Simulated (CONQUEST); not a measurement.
Write the native input for CONQUEST 1.3 that does the following.

| Property | Result |
| --- | --- |
| Task | single point |
| Functional | SOGGA |
| Potentials or basis | PseudoDojo NC PBEsol, DZP, grid cutoff 80 Ha |
| k mesh | 7 × 7 × 5 |
| Occupations | fermi-dirac, width 0.1 eV |
| Spin | no spin polarisation |
| Solver | diagonalisation |
| SCF tolerance | 1e-06 |

The system is HfB.

```
Hf B
1.0
     3.26683    0.00000    0.00000
     0.00000    3.26683    0.00000
     0.00000    0.00000    4.62000
Hf B
2 2
Cartesian
  0.0000 0.0000 2.3100
  1.6334 1.6334 0.0000
  0.0000 0.0000 0.0000
  1.6334 1.6334 2.3100
```

One way to write it, as run:

Conquest_input

```
IO.Title HfB
IO.Coordinates coords.dat
IO.FractionalAtomicCoords T
IO.Iprint 2
IO.Iprint_init 1
General.NumberOfSpecies 2
General.PseudopotentialType hamann
General.FunctionalType -150130
General.DifferentFunctional T
AtomMove.TypeOfRun static
AtomMove.FullStress T
Grid.GridCutoff 80
DM.SolutionMethod diagon
Diag.MPMesh T
Diag.GammaCentred T
Diag.MPMeshX 7
Diag.MPMeshY 7
Diag.MPMeshZ 5
Diag.kT 0.00367493
minE.SCTolerance 1e-6
SC.MaxIters 100
IO.AtomChargeOutput T
IO.DumpChargeDensity T
IO.DumpTotPot T
%block ChemicalSpeciesLabel
1 178.490 Hf
2 10.810 B
%endblock
```

coords.dat

```
    6.1734202866     0.0000000000     0.0000000000
    0.0000000000     6.1734202866     0.0000000000
    0.0000000000     0.0000000000     8.7305346958
4
  0.0000000000   0.0000000000   0.5000000000 1 T T T
  0.5000000000   0.5000000000   0.0000000000 1 T T T
  0.0000000000   0.0000000000   0.0000000000 2 T T T
  0.5000000000   0.5000000000   0.5000000000 2 T T T
```

Potentials or basis: PseudoDojo NC PBEsol, DZP, grid cutoff 80 Ha.

The run is started by

```bash
$ Conquest
```

It gave:

| Item | Value |
| --- | --- |
| Pressure | 24.9 GPa |
| Band gap on the k mesh | none (metal or under the smearing width) |
| Mulliken charges | Hf +1.12; B -1.12 e |

Caveat: the potentials were made for another functional, which shifts forces and pressure; Mulliken charges move with the basis; so large a pressure means that the cell lies far from this level's equilibrium, or that cutoff or potentials fall short; the basis of atomic orbitals isn't converged, which shifts pressures, moduli and gaps; the run breaks the cell's symmetry a little.

Wall time 2.3 min on 1 thread of Intel(R) Xeon(R) Platinum 8259CL CPU @ 2.50GHz (Skylake/Cascade Lake) (shared host), peak memory 0.69 GiB.
